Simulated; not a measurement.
# GaCl2(OH) (Cl2GaHO): inputs that go wrong

Aim: try 2 inputs for GaCl2(OH) (Cl2GaHO) as typed, read how each ends, and find what has to change.

Program: an electronic-structure code, Gaussian basis. Level of theory: the settings change from run to run. These are calculated values, not measurements.

### Step 1. The relaxed structure

The structure was relaxed beforehand with PBE0-D4/def2-SVP.

5 atoms, charge 0, spin multiplicity 1.

Atoms are counted from 1 here; the program's logs count them from 0.

Bond lengths: Ga1–Cl2 2.119 Å, Ga1–Cl3 2.131 Å, Ga1–O4 1.764 Å, O4–H5 0.964 Å. Angles: Cl2–Ga1–Cl3 120.3°, Cl2–Ga1–O4 118.6°, Cl3–Ga1–O4 121.1°, Ga1–O4–H5 113.8°.

### Step 2. Try 1

File in.yaml:

```yaml
crystal:
  periodic: [true, true, true]
  atoms:
    - {symbol: Ga, position_ang: [0.304152, 0.250129, -0.057222]}
    - {symbol: Cl, position_ang: [2.410598, 0.360316, -0.258017]}
    - {symbol: Cl, position_ang: [-0.879621, 2.019036, -0.162996]}
    - {symbol: O, position_ang: [-0.437622, -1.329807, 0.197914]}
    - {symbol: H, position_ang: [-1.397507, -1.299695, 0.280321]}
basis:
  gaussian: {orbitals: def2-mTZVP}
hamiltonian: {xc: {name: B3LYP}, dispersion: d3bjatm}
scf: {lower_state_search: off}
output: {forces: true}
```

Started as:

```bash
$ dft run in.yaml --threads 4 --pin off --events-out ev --progress --plain --max-ram 3916MiB
```

The log of the run:

```text
Error: YAML parse error: error: line 2 column 3: crystal: missing field `lattice` (a structure is typed as `lattice` and `atoms`, a molecule's as `atoms` in Å alone, or read from a run's directory, `checkpoint`)
 --> <input>:2:3
  |
1 | crystal:
2 |   periodic: [true, true, true]
  |   ^ crystal: missing field `lattice` (a structure is typed as `lattice` and `atoms`, a molecule's as `atoms` in Å alone, or read from a run's directory, `checkpoint`)
3 |   atoms:
4 |     - {symbol: Ga, position_ang: [0.304152, 0.250129, -0.057222]}
  |
```

It took 0.05 s on 4 threads of Arm Neoverse V1, shared host.

What is wrong: The program refused the input. The molecule is marked periodic without a cell. Cure: set periodic to false, or give a lattice.

### Step 3. Try 2

File in.yaml:

```yaml
crystal:
  periodic: [false, false, false]
  atoms:
    - {symbol: Ga, position_ang: [0.304152, 0.250129, -0.057222]}
    - {symbol: Cl, position_ang: [2.410598, 0.360316, -0.258017]}
    - {symbol: Cl, position_ang: [-0.879621, 2.019036, -0.162996]}
    - {symbol: O, position_ang: [-0.437622, -1.329807, 0.197914]}
    - {symbol: H, position_ang: [-1.397507, -1.299695, 0.280321]}
basis:
  gaussian: {orbitals: ANO-RCC-VTZP}
hamiltonian: {xc: {name: HF}}
correlation: {active_space: {window: {electrons: 6, orbitals: 2}}}
scf: {lower_state_search: off}
output: {forces: true}
```

Same command.

The log of the run:

```text
Functional definition: HF
  name "HF"
  cite "Fock, Z. Phys. 61, 126 (1930) doi:10.1007/BF01340294"
  parent pbe
  exchange = exact_x
  correlation = 0
these checks for a lower state are left out or cut short: stability, starts, cluster_reference, orbital_swaps, neighbouring_geometries, increment
981 factors; integrals over basis functions are off by at most 1.3e-3 eV
mean field evaluation 1: about -79991.5969 eV, gradient 4.1e1 eV
mean field evaluation 2: about -79991.6861 eV, gradient 4.1e1 eV
mean field evaluation 4: about -79994.7923 eV, gradient 3.7e0 eV
mean field evaluation 8: about -79994.8272 eV, gradient 1.2e-1 eV
mean field -79994.82723270 eV, -2939.7556783602 hartree, gradient 1.3e-6 eV, S^2 0.000000; 0 other end points of the search recorded, 0 dependent functions left out
reference -79994.82723270 eV, -2939.7556783602 hartree; 37, 37 occupied and 118, 118 virtual orbitals, 981 factors
Error: 6 electrons in 2 orbitals form no window around the highest filled level of the reference
```

It took 3.4 s on 4 threads of Arm Neoverse V1, shared host.

**Diagnosis.** It ended in an error. The active space doesn't fit the electrons. To mend it, choose a window whose electrons and orbitals fit the reference.

### Step 4. Summary

```csv
try,level,ended,cause,time
1,B3LYP/def2-mTZVP,refused,the molecule is marked periodic without a cell,0.05 s
2,HF/ANO-RCC-VTZP,stopped by an error,the active space doesn't fit the electrons,3.4 s
```

**Reading.** 1 refused, 1 stopped by an error. A refusal costs next to no computing time.
